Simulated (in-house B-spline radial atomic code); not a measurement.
# Fe: ionisation energy by several methods

How far do functionals differ on the ionisation energy of Fe? Each run solves Fe and then the next ion ([Ar] 3d6 4s1).

Method: scalar-relativistic (X2C), several functionals, spin-polarised, exact exchange averaged over the configuration; spherical all-electron atom at the radial basis limit. Code: in-house B-spline radial atomic code version 1.

## Step 1: What is computed

- element: iron (Z = 26)
- charge: 0
- electrons: 26
- configuration: [Ar] 3d6 4s2
- nucleus: Fermi, rms radius 3.738 fm

Outer shells as boxes (Hund's rule):

[Ar] 3d6 4s2
```
[Ar] core
3d [↑↓][↑ ][↑ ][↑ ][↑ ]
4s [↑↓]
```

Where spins are not typed, each open shell is filled with up spins first.

## Step 2: r2SCAN0

The run's settings:

```ini
Z = 26
electrons = 26.0
configuration = [Ar] 3d6 4s2
hamiltonian = x2c
method = r2scan0
spin_polarised = True
nucleus = fermi
rms_radius = 3.7377
mass_number = 56
atomic_mass = 55.934935537
speed_of_light = 137.035999084
exact_exchange = averaged over the configuration
```

Command:

```console
> python run_scf.py task.json out
```

task.json lists these runs, among others, and the program works through them in turn.

## Step 3: B3LYP

The settings differ from step 2 so:

```diff
@@ -4,3 +4,3 @@
 hamiltonian = x2c
-method = r2scan0
+method = b3lyp
 spin_polarised = True
```

## Step 4: M06-2X

The settings differ from step 3 so:

```diff
@@ -4,3 +4,3 @@
 hamiltonian = x2c
-method = b3lyp
+method = m062x
 spin_polarised = True
```

## Step 5: TPSSh

The settings differ from step 4 so:

```diff
@@ -4,3 +4,3 @@
 hamiltonian = x2c
-method = m062x
+method = tpssh
 spin_polarised = True
```

## Step 6: LC-ωPBE

The settings differ from step 5 so:

```diff
@@ -4,3 +4,3 @@
 hamiltonian = x2c
-method = tpssh
+method = lc_wpbe
 spin_polarised = True
```

The tabulated ionisation energy is 7.90247 ± 1.2e-06 eV (measured; NIST Atomic Spectra Database). What does each method give, and which comes nearest?

As calculated:

| method | rung | total energy (hartree) | ΔSCF (eV) | −ε highest (eV) | ΔSCF less tabulated (eV) |
| --- | --- | --- | --- | --- | --- |
| r2SCAN0 | global hybrid | -1272.5637 | 7.566 | 5.651 (4s down) | -0.336 |
| B3LYP | global hybrid | -1272.6850 | 8.040 | 5.513 (4s down) | +0.138 |
| M06-2X | global hybrid | -1272.6791 | 8.039 | 6.253 (4s down) | +0.137 |
| TPSSh | global hybrid | -1272.6342 | 7.555 | 5.072 (4s down) | -0.347 |
| LC-ωPBE | range-separated hybrid | -1272.4449 | 7.461 | 7.587 (4s down) | -0.442 |

Against the tabulated ionisation energy, 7.90247 ± 1.2e-06 eV (measured; NIST Atomic Spectra Database), the best here is M06-2X (+0.137 eV) and the worst LC-ωPBE (-0.442 eV, or 5.6 %). Relativistic terms that these runs lack can be as large as the gaps between close methods, so the nearest may be so by luck. Open shells are averaged (over orientations, and over spins where the run is restricted), while tables refer to the lowest levels.

**Sources of the measured values.**

From NIST Atomic Spectra Database: ionisation energy of Fe 7.90247 eV.

Time and hardware: 5 timed runs behind this took 0.98 to 4.5 s of wall time each (median 1.4 s), on one thread (processor not recorded).
